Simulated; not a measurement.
# CSe (singlet): PBE, BLYP, r2SCAN, B97M-V, PBE0, B3LYP, wB97M-V, B2PLYP over vertical spin and charge gaps, def2-QZVPP

How well do these functionals follow the top wave-function level for CSe (singlet) over vertical spin and charge gaps?

The runs use an electronic-structure code, Gaussian basis; def2-QZVPP, all electrons in the functionals, frozen cores in the correlation of double hybrids and RPA.

The runs, in order: PBE, BLYP, r2SCAN, B97M-V, PBE0, B3LYP, wB97M-V, B2PLYP, at charge 0, singlet; charge 0, triplet; charge 1, doublet.

6 further runs of the same task are left out: 6 set aside as unsound or not needed.

**1. What is computed**

The geometry is a PBE0/def2-TZVP stationary point (not a proven minimum). No spin-orbit coupling is included. The filled d shell of Se may be among the frozen orbitals whatever the setting's name suggests; the logs give the count.

2 atoms, charge 0, spin multiplicity 1.

Atoms are counted from 1 here; the program's logs count them from 0.

Bond lengths: C1–Se2 1.671 Å.

No dispersion term is added; B97M-V, wB97M-V hold VV10 nonlocal correlation. B3LYP takes the VWN-RPA correlation.

The geometry shown and the zero of energy belong to the point charge 0, singlet. The yardstick, RCCSD(T), and other wave-function levels (R restricted, U unrestricted, valence and pair active spaces) come from earlier runs.

**2. PBE, charge 0, singlet**

File in.yaml:

```yaml
crystal:
  periodic: [false, false, false]
  atoms:
    - {symbol: C, position_ang: [0.000000, 0.000000, 0.000000]}
    - {symbol: Se, position_ang: [0.000000, 0.000000, 1.671400]}
basis:
  gaussian: {orbitals: "def2-QZVPP.json"}
magnetization: {spin_polarized: true, initial_magnetization: 0}
hamiltonian: {xc: {name: PBE}}
output: {orbitals: {seedname: orbitals}}
```

Started as:

```
> dft run in.yaml --threads 1 --pin off --events-out ev --progress --plain --max-ram 2393MiB
```

The log of the run:

```text
Functional definition: PBE
  name "PBE"
  cite "Perdew, Burke & Ernzerhof, Phys. Rev. Lett. 77, 3865 (1996) doi:10.1103/PhysRevLett.77.3865"
  parent pbe
  parameter kappa = 0.804
  parameter beta = 0.06672455060314922
  exchange = pbe_x(kappa = kappa, mu = beta*pi^2/3)
  correlation = pbe_c(beta = beta)
663 factors; their error is unknown
mean field evaluation 1: about -66361.2103 eV, gradient 5.4e1 eV
mean field evaluation 2: about -66272.2387 eV, gradient 1.1e2 eV
mean field evaluation 4: about -66373.4931 eV, gradient 1.5e1 eV
mean field evaluation 8: about -66374.5600 eV, gradient 8.0e-2 eV
mean field evaluation 16: about -66374.5567 eV, gradient 1.8e-5 eV
mean field -66374.55666962 eV, -2439.2199673182 hartree, gradient 1.8e-5 eV, S^2 0.000000; 0 other end points of the search recorded, 0 dependent functions left out
reference -66374.55669744 eV, -2439.2199683405 hartree; 20, 20 occupied and 126, 126 virtual orbitals, 663 factors
Total energy: -66374.55669744 eV, -2439.2199683405 hartree
```

Run time: 2.7 s. Hardware: 1 thread of Arm Neoverse V1, shared host.

From the report: ⟨S²⟩ of the determinant 0.000 (pure singlet: 0.00).

**3. PBE, charge 0, triplet**

Edit in.yaml of step 2 so:

```diff
@@ -7,3 +7,3 @@
   gaussian: {orbitals: "def2-QZVPP.json"}
-magnetization: {spin_polarized: true, initial_magnetization: 0}
+magnetization: {spin_polarized: true, initial_magnetization: 2}
 hamiltonian: {xc: {name: PBE}}
```

Same command.

The log of the run:

```text
Functional definition: PBE
  name "PBE"
  cite "Perdew, Burke & Ernzerhof, Phys. Rev. Lett. 77, 3865 (1996) doi:10.1103/PhysRevLett.77.3865"
  parent pbe
  parameter kappa = 0.804
  parameter beta = 0.06672455060314922
  exchange = pbe_x(kappa = kappa, mu = beta*pi^2/3)
  correlation = pbe_c(beta = beta)
663 factors; their error is unknown
mean field evaluation 1: about -66362.7539 eV, gradient 4.4e1 eV
mean field evaluation 2: about -66305.8631 eV, gradient 9.3e1 eV
mean field evaluation 4: about -66371.3986 eV, gradient 7.3e0 eV
mean field evaluation 8: about -66371.6655 eV, gradient 1.1e-1 eV
mean field evaluation 16: about -66371.6618 eV, gradient 1.1e-4 eV
mean field evaluation 32: about -66370.6892 eV, gradient 4.4e-2 eV
mean field evaluation 64: about -66369.3378 eV, gradient 1.5e1 eV
mean field -66371.66177760 eV, -2439.1135819987 hartree, gradient 4.8e-6 eV, S^2 2.023834; 10 other end points of the search recorded, 0 dependent functions left out
reference -66371.66180730 eV, -2439.1135830899 hartree; 21, 19 occupied and 125, 127 virtual orbitals, 663 factors
Total energy: -66371.66180730 eV, -2439.1135830899 hartree
```

Wall time 16 s (1 thread of Arm Neoverse V1, shared host); peak memory 0.25 GiB.

From the report: ⟨S²⟩ of the determinant 2.024 (pure triplet: 2.00).

From charge 0, singlet: +279.3 kJ/mol.

**4. PBE, charge 1, doublet**

Edit in.yaml of step 3 so:

```diff
@@ -7,3 +7,4 @@
   gaussian: {orbitals: "def2-QZVPP.json"}
-magnetization: {spin_polarized: true, initial_magnetization: 2}
+total_charge: 1
+magnetization: {spin_polarized: true, initial_magnetization: 1}
 hamiltonian: {xc: {name: PBE}}
```

Same command.

The log of the run:

```text
Functional definition: PBE
  name "PBE"
  cite "Perdew, Burke & Ernzerhof, Phys. Rev. Lett. 77, 3865 (1996) doi:10.1103/PhysRevLett.77.3865"
  parent pbe
  parameter kappa = 0.804
  parameter beta = 0.06672455060314922
  exchange = pbe_x(kappa = kappa, mu = beta*pi^2/3)
  correlation = pbe_c(beta = beta)
663 factors; their error is unknown
mean field evaluation 1: about -66347.6281 eV, gradient 6.0e1 eV
mean field evaluation 2: about -66284.1142 eV, gradient 1.1e2 eV
mean field evaluation 4: about -66362.0525 eV, gradient 1.9e1 eV
mean field evaluation 8: about -66363.8081 eV, gradient 7.8e-2 eV
mean field evaluation 16: about -66363.8049 eV, gradient 8.3e-5 eV
mean field evaluation 32: about -66363.5581 eV, gradient 1.7e0 eV
mean field -66363.80492932 eV, -2438.8248481500 hartree, gradient 1.2e-5 eV, S^2 0.792772; 4 other end points of the search recorded, 0 dependent functions left out
reference -66363.80496179 eV, -2438.8248493433 hartree; 20, 19 occupied and 126, 127 virtual orbitals, 663 factors
Total energy: -66363.80496179 eV, -2438.8248493433 hartree
```

Wall time 6.5 s (1 thread of Arm Neoverse V1, shared host).

From the report: ⟨S²⟩ of the determinant 0.793 (pure doublet: 0.75).

From charge 0, singlet: +1037.4 kJ/mol.

**5. BLYP, charge 0, singlet**

File in.yaml:

```yaml
crystal:
  periodic: [false, false, false]
  atoms:
    - {symbol: C, position_ang: [0.000000, 0.000000, 0.000000]}
    - {symbol: Se, position_ang: [0.000000, 0.000000, 1.671400]}
basis:
  gaussian: {orbitals: "def2-QZVPP.json"}
magnetization: {spin_polarized: true, initial_magnetization: 0}
hamiltonian: {xc: {name: BLYP}}
```

Same command.

The log of the run:

```text
Functional definition: BLYP
  name "BLYP"
  cite "Becke, Phys. Rev. A 38, 3098 (1988) doi:10.1103/PhysRevA.38.3098"
  cite "Lee, Yang & Parr, Phys. Rev. B 37, 785 (1988) doi:10.1103/PhysRevB.37.785"
  parameter beta = 0.0042
  parameter a = 0.04918
  parameter b = 0.132
  parameter c = 0.2533
  parameter d = 0.349
  exchange = b88_x(beta = beta)
  correlation = lyp_c(a = a, b = b, c = c, d = d)
663 factors; their error is unknown
mean field evaluation 1: about -66371.7537 eV, gradient 5.8e1 eV
mean field evaluation 2: about -66272.9368 eV, gradient 1.1e2 eV
mean field evaluation 4: about -66384.7635 eV, gradient 2.0e1 eV
mean field evaluation 8: about -66386.6733 eV, gradient 1.5e-1 eV
mean field evaluation 16: about -66386.6700 eV, gradient 1.5e-5 eV
mean field -66386.67002613 eV, -2439.6651249593 hartree, gradient 1.5e-5 eV, S^2 0.000000; 0 other end points of the search recorded, 0 dependent functions left out
reference -66386.67025697 eV, -2439.6651334423 hartree; 20, 20 occupied and 126, 126 virtual orbitals, 663 factors
Total energy: -66386.67025697 eV, -2439.6651334423 hartree
```

It took 2.9 s on 1 thread of Arm Neoverse V1, shared host.

From the report: ⟨S²⟩ of the determinant 0.000 (pure singlet: 0.00).

**6. BLYP, charge 0, triplet**

Edit in.yaml of step 5 so:

```diff
@@ -7,3 +7,3 @@
   gaussian: {orbitals: "def2-QZVPP.json"}
-magnetization: {spin_polarized: true, initial_magnetization: 0}
+magnetization: {spin_polarized: true, initial_magnetization: 2}
 hamiltonian: {xc: {name: BLYP}}
```

Same command.

The log of the run, shortened:

```text
Functional definition: BLYP
  name "BLYP"
  cite "Becke, Phys. Rev. A 38, 3098 (1988) doi:10.1103/PhysRevA.38.3098"
  cite "Lee, Yang & Parr, Phys. Rev. B 37, 785 (1988) doi:10.1103/PhysRevB.37.785"
[...]
663 factors; their error is unknown
[...]
mean field -66383.68273670 eV, -2439.5553440976 hartree, gradient 3.1e-5 eV, S^2 2.015848; 10 other end points of the search recorded, 0 dependent functions left out
reference -66383.68297347 eV, -2439.5553527986 hartree; 21, 19 occupied and 125, 127 virtual orbitals, 663 factors
Total energy: -66383.68297347 eV, -2439.5553527986 hartree
```

It took 17 s on 1 thread of Arm Neoverse V1, shared host.

From the report: ⟨S²⟩ of the determinant 2.016 (pure triplet: 2.00).

From charge 0, singlet: +288.2 kJ/mol.

**7. BLYP, charge 1, doublet**

Edit in.yaml of step 6 so:

```diff
@@ -7,3 +7,4 @@
   gaussian: {orbitals: "def2-QZVPP.json"}
-magnetization: {spin_polarized: true, initial_magnetization: 2}
+total_charge: 1
+magnetization: {spin_polarized: true, initial_magnetization: 1}
 hamiltonian: {xc: {name: BLYP}}
```

The command is unchanged.

The log of the run:

```text
Functional definition: BLYP
  name "BLYP"
  cite "Becke, Phys. Rev. A 38, 3098 (1988) doi:10.1103/PhysRevA.38.3098"
  cite "Lee, Yang & Parr, Phys. Rev. B 37, 785 (1988) doi:10.1103/PhysRevB.37.785"
  parameter beta = 0.0042
  parameter a = 0.04918
  parameter b = 0.132
  parameter c = 0.2533
  parameter d = 0.349
  exchange = b88_x(beta = beta)
  correlation = lyp_c(a = a, b = b, c = c, d = d)
663 factors; their error is unknown
mean field evaluation 1: about -66358.1617 eV, gradient 6.3e1 eV
mean field evaluation 2: about -66286.7307 eV, gradient 1.1e2 eV
mean field evaluation 4: about -66373.7758 eV, gradient 2.1e1 eV
mean field evaluation 8: about -66375.9904 eV, gradient 7.5e-2 eV
mean field evaluation 16: about -66375.9872 eV, gradient 5.2e-5 eV
mean field evaluation 32: about -66374.8828 eV, gradient 1.0e1 eV
mean field -66375.98721271 eV, -2439.2725388069 hartree, gradient 5.0e-5 eV, S^2 0.778604; 4 other end points of the search recorded, 0 dependent functions left out
reference -66375.98745800 eV, -2439.2725478212 hartree; 20, 19 occupied and 126, 127 virtual orbitals, 663 factors
Total energy: -66375.98745800 eV, -2439.2725478212 hartree
```

Run time: 7 s. Hardware: 1 thread of Arm Neoverse V1, shared host.

From the report: ⟨S²⟩ of the determinant 0.779 (pure doublet: 0.75).

From charge 0, singlet: +1030.7 kJ/mol.

**8. r2SCAN, charge 0, singlet**

File in.yaml:

```yaml
crystal:
  periodic: [false, false, false]
  atoms:
    - {symbol: C, position_ang: [0.000000, 0.000000, 0.000000]}
    - {symbol: Se, position_ang: [0.000000, 0.000000, 1.671400]}
basis:
  gaussian: {orbitals: "def2-QZVPP.json"}
magnetization: {spin_polarized: true, initial_magnetization: 0}
hamiltonian: {xc: {name: r2SCAN}}
```

Launched as before.

The log of the run:

```text
Functional definition: r2SCAN
  name "r2SCAN"
  cite "Furness, Kaplan, Ning, Perdew & Sun, J. Phys. Chem. Lett. 11, 8208 (2020) doi:10.1021/acs.jpclett.0c02405"
  cite "Furness, Kaplan, Ning, Perdew & Sun, J. Phys. Chem. Lett. 11, 9248 (2020) doi:10.1021/acs.jpclett.0c03077"
  parent r2scan
  parameter k0 = 0.174
  parameter k1 = 0.065
  parameter a1 = 4.9479
  exchange = r2scan_x(k0 = k0, k1 = k1, a1 = a1)
  correlation = r2scan_c
663 factors; their error is unknown
mean field evaluation 1: about -66375.2653 eV, gradient 4.4e1 eV
mean field evaluation 2: about -66333.5288 eV, gradient 8.8e1 eV
mean field evaluation 4: about -66384.1599 eV, gradient 8.1e0 eV
mean field evaluation 8: about -66384.5183 eV, gradient 1.6e-1 eV
mean field -66384.51832814 eV, -2439.5860515166 hartree, gradient 5.6e-5 eV, S^2 0.000000; 0 other end points of the search recorded, 0 dependent functions left out
reference -66384.51833904 eV, -2439.5860519171 hartree; 20, 20 occupied and 126, 126 virtual orbitals, 663 factors
Total energy: -66384.51833904 eV, -2439.5860519171 hartree
```

Wall time 6 s (1 thread of Arm Neoverse V1, shared host).

From the report: ⟨S²⟩ of the determinant 0.000 (pure singlet: 0.00).

**9. r2SCAN, charge 0, triplet**

Edit in.yaml of step 8 so:

```diff
@@ -7,3 +7,3 @@
   gaussian: {orbitals: "def2-QZVPP.json"}
-magnetization: {spin_polarized: true, initial_magnetization: 0}
+magnetization: {spin_polarized: true, initial_magnetization: 2}
 hamiltonian: {xc: {name: r2SCAN}}
```

The command is unchanged.

The log of the run, shortened:

```text
Functional definition: r2SCAN
  name "r2SCAN"
  cite "Furness, Kaplan, Ning, Perdew & Sun, J. Phys. Chem. Lett. 11, 8208 (2020) doi:10.1021/acs.jpclett.0c02405"
  cite "Furness, Kaplan, Ning, Perdew & Sun, J. Phys. Chem. Lett. 11, 9248 (2020) doi:10.1021/acs.jpclett.0c03077"
  parent r2scan
[...]
663 factors; their error is unknown
[...]
mean field -66381.85303804 eV, -2439.4881039120 hartree, gradient 2.0e-5 eV, S^2 2.056196; 4 other end points of the search recorded, 0 dependent functions left out
reference -66381.85304952 eV, -2439.4881043337 hartree; 21, 19 occupied and 125, 127 virtual orbitals, 663 factors
Total energy: -66381.85304952 eV, -2439.4881043337 hartree
```

It took 19 s on 1 thread of Arm Neoverse V1, shared host; peak memory 0.25 GiB.

From the report: ⟨S²⟩ of the determinant 2.056 (pure triplet: 2.00).

From charge 0, singlet: +257.2 kJ/mol.

**10. r2SCAN, charge 1, doublet**

Edit in.yaml of step 9 so:

```diff
@@ -7,3 +7,4 @@
   gaussian: {orbitals: "def2-QZVPP.json"}
-magnetization: {spin_polarized: true, initial_magnetization: 2}
+total_charge: 1
+magnetization: {spin_polarized: true, initial_magnetization: 1}
 hamiltonian: {xc: {name: r2SCAN}}
```

The command is unchanged.

The log of the run:

```text
Functional definition: r2SCAN
  name "r2SCAN"
  cite "Furness, Kaplan, Ning, Perdew & Sun, J. Phys. Chem. Lett. 11, 8208 (2020) doi:10.1021/acs.jpclett.0c02405"
  cite "Furness, Kaplan, Ning, Perdew & Sun, J. Phys. Chem. Lett. 11, 9248 (2020) doi:10.1021/acs.jpclett.0c03077"
  parent r2scan
  parameter k0 = 0.174
  parameter k1 = 0.065
  parameter a1 = 4.9479
  exchange = r2scan_x(k0 = k0, k1 = k1, a1 = a1)
  correlation = r2scan_c
663 factors; their error is unknown
mean field evaluation 1: about -66362.4253 eV, gradient 5.0e1 eV
mean field evaluation 2: about -66318.9256 eV, gradient 9.2e1 eV
mean field evaluation 4: about -66373.4295 eV, gradient 9.1e0 eV
mean field evaluation 8: about -66373.7908 eV, gradient 2.3e-1 eV
mean field evaluation 16: about -66373.7927 eV, gradient 1.1e-4 eV
mean field -66373.79271991 eV, -2439.1918926841 hartree, gradient 2.1e-5 eV, S^2 0.898083; 2 other end points of the search recorded, 0 dependent functions left out
reference -66373.79273181 eV, -2439.1918931216 hartree; 20, 19 occupied and 126, 127 virtual orbitals, 663 factors
Total energy: -66373.79273181 eV, -2439.1918931216 hartree
```

Run time: 8.5 s. Hardware: 1 thread of Arm Neoverse V1, shared host.

From the report: ⟨S²⟩ of the determinant 0.898 (pure doublet: 0.75).

From charge 0, singlet: +1034.9 kJ/mol.

**11. B97M-V, charge 0, singlet**

File in.yaml:

```yaml
crystal:
  periodic: [false, false, false]
  atoms:
    - {symbol: C, position_ang: [0.000000, 0.000000, 0.000000]}
    - {symbol: Se, position_ang: [0.000000, 0.000000, 1.671400]}
basis:
  gaussian: {orbitals: "def2-QZVPP.json"}
magnetization: {spin_polarized: true, initial_magnetization: 0}
hamiltonian: {xc: {name: B97M-V}}
```

Launched as before.

The log of the run, shortened:

```text
Functional definition: B97M-V
  name "B97M-V"
  cite "Mardirossian & Head-Gordon, J. Chem. Phys. 142, 074111 (2015) doi:10.1063/1.4907719"
  cite "Becke, J. Chem. Phys. 107, 8554 (1997) doi:10.1063/1.475007"
  cite "Vydrov & Van Voorhis, J. Chem. Phys. 133, 244103 (2010) doi:10.1063/1.3521275"
  # Of w^i u^j: cxij and so on, Table III.
[...]
  gx(w, u) = cx00 + cx01*u + cx02*u^2 + (cx10 + cx11*u)*w
  gss(w, u) = css00 + css02*u^2 + css10*w + (css32*w^3 + css42*w^4)*u^2
  gos(w, u) = cos00 + cos01*u + cos03*u^3 + cos10*w + cos32*w^3*u^2
[...]
      + integral(e_c_pw_mod_opposite_spin*gos(b97_w_opposite, b97_u_opposite)) + vv10(b, c)
663 factors; their error is unknown
[...]
mean field -66373.54003832 eV, -2439.1826068070 hartree, gradient 1.5e-5 eV, S^2 0.000000; 0 other end points of the search recorded, 0 dependent functions left out
reference -66373.54007929 eV, -2439.1826083126 hartree; 20, 20 occupied and 126, 126 virtual orbitals, 663 factors
Total energy: -66373.54007929 eV, -2439.1826083126 hartree
```

Run time: 9.5 s. Hardware: 1 thread of Arm Neoverse V1, shared host.

From the report: ⟨S²⟩ of the determinant 0.000 (pure singlet: 0.00).

**12. B97M-V, charge 0, triplet**

Edit in.yaml of step 11 so:

```diff
@@ -7,3 +7,3 @@
   gaussian: {orbitals: "def2-QZVPP.json"}
-magnetization: {spin_polarized: true, initial_magnetization: 0}
+magnetization: {spin_polarized: true, initial_magnetization: 2}
 hamiltonian: {xc: {name: B97M-V}}
```

The command is unchanged.

The log of the run, shortened:

```text
Functional definition: B97M-V
  name "B97M-V"
  cite "Mardirossian & Head-Gordon, J. Chem. Phys. 142, 074111 (2015) doi:10.1063/1.4907719"
  cite "Becke, J. Chem. Phys. 107, 8554 (1997) doi:10.1063/1.475007"
  cite "Vydrov & Van Voorhis, J. Chem. Phys. 133, 244103 (2010) doi:10.1063/1.3521275"
  # Of w^i u^j: cxij and so on, Table III.
[...]
  gx(w, u) = cx00 + cx01*u + cx02*u^2 + (cx10 + cx11*u)*w
  gss(w, u) = css00 + css02*u^2 + css10*w + (css32*w^3 + css42*w^4)*u^2
  gos(w, u) = cos00 + cos01*u + cos03*u^3 + cos10*w + cos32*w^3*u^2
[...]
      + integral(e_c_pw_mod_opposite_spin*gos(b97_w_opposite, b97_u_opposite)) + vv10(b, c)
663 factors; their error is unknown
[...]
mean field -66370.65184971 eV, -2439.0764678333 hartree, gradient 7.3e-5 eV, S^2 2.061877; 7 other end points of the search recorded, 0 dependent functions left out
reference -66370.65189227 eV, -2439.0764693973 hartree; 21, 19 occupied and 125, 127 virtual orbitals, 663 factors
Total energy: -66370.65189227 eV, -2439.0764693973 hartree
```

Run time: 44 s. Hardware: 1 thread of Arm Neoverse V1, shared host; peak memory 0.31 GiB.

From the report: ⟨S²⟩ of the determinant 2.062 (pure triplet: 2.00).

From charge 0, singlet: +278.7 kJ/mol.

**13. B97M-V, charge 1, doublet**

Edit in.yaml of step 12 so:

```diff
@@ -7,3 +7,4 @@
   gaussian: {orbitals: "def2-QZVPP.json"}
-magnetization: {spin_polarized: true, initial_magnetization: 2}
+total_charge: 1
+magnetization: {spin_polarized: true, initial_magnetization: 1}
 hamiltonian: {xc: {name: B97M-V}}
```

The command is unchanged.

The log of the run, shortened:

```text
Functional definition: B97M-V
  name "B97M-V"
  cite "Mardirossian & Head-Gordon, J. Chem. Phys. 142, 074111 (2015) doi:10.1063/1.4907719"
  cite "Becke, J. Chem. Phys. 107, 8554 (1997) doi:10.1063/1.475007"
  cite "Vydrov & Van Voorhis, J. Chem. Phys. 133, 244103 (2010) doi:10.1063/1.3521275"
  # Of w^i u^j: cxij and so on, Table III.
[...]
  gx(w, u) = cx00 + cx01*u + cx02*u^2 + (cx10 + cx11*u)*w
  gss(w, u) = css00 + css02*u^2 + css10*w + (css32*w^3 + css42*w^4)*u^2
  gos(w, u) = cos00 + cos01*u + cos03*u^3 + cos10*w + cos32*w^3*u^2
[...]
      + integral(e_c_pw_mod_opposite_spin*gos(b97_w_opposite, b97_u_opposite)) + vv10(b, c)
663 factors; their error is unknown
[...]
mean field -66362.68475997 eV, -2438.7836826854 hartree, gradient 2.9e-5 eV, S^2 0.900651; 2 other end points of the search recorded, 0 dependent functions left out
reference -66362.68480710 eV, -2438.7836844176 hartree; 20, 19 occupied and 126, 127 virtual orbitals, 663 factors
Total energy: -66362.68480710 eV, -2438.7836844176 hartree
```

Wall time 11 s (1 thread of Arm Neoverse V1, shared host).

From the report: ⟨S²⟩ of the determinant 0.901 (pure doublet: 0.75).

From charge 0, singlet: +1047.4 kJ/mol.

**14. PBE0, charge 0, singlet**

File in.yaml:

```yaml
crystal:
  periodic: [false, false, false]
  atoms:
    - {symbol: C, position_ang: [0.000000, 0.000000, 0.000000]}
    - {symbol: Se, position_ang: [0.000000, 0.000000, 1.671400]}
basis:
  gaussian: {orbitals: "def2-QZVPP.json"}
magnetization: {spin_polarized: true, initial_magnetization: 0}
hamiltonian: {xc: {name: PBE0}}
output: {orbitals: {seedname: orbitals}}
```

Launched as before.

The log of the run:

```text
Functional definition: PBE0
  name "PBE0"
  cite "Adamo & Barone, J. Chem. Phys. 110, 6158 (1999) doi:10.1063/1.478522"
  cite "Perdew, Burke & Ernzerhof, Phys. Rev. Lett. 77, 3865 (1996) doi:10.1103/PhysRevLett.77.3865"
  parent pbe
  parameter a = 0.25
  parameter kappa = 0.804
  parameter beta = 0.06672455060314922
  exchange = (1 - a)*pbe_x(kappa = kappa, mu = beta*pi^2/3) + a*exact_x
  correlation = pbe_c(beta = beta)
725 factors; their error is unknown
mean field evaluation 1: about -66370.9350 eV, gradient 3.4e1 eV
mean field evaluation 2: about -66352.6207 eV, gradient 6.3e1 eV
mean field evaluation 4: about -66376.0837 eV, gradient 3.2e0 eV
mean field evaluation 8: about -66376.3383 eV, gradient 1.4e-1 eV
mean field evaluation 16: about -66376.3384 eV, gradient 4.8e-5 eV
mean field -66376.33836033 eV, -2439.2854432440 hartree, gradient 4.8e-5 eV, S^2 0.000000; 0 other end points of the search recorded, 0 dependent functions left out
reference -66376.33838164 eV, -2439.2854440272 hartree; 20, 20 occupied and 126, 126 virtual orbitals, 725 factors
Total energy: -66376.33838164 eV, -2439.2854440272 hartree
```

It took 3.8 s on 1 thread of Arm Neoverse V1, shared host; peak memory 0.27 GiB.

From the report: ⟨S²⟩ of the determinant 0.000 (pure singlet: 0.00).

[end of part 1 of 2]
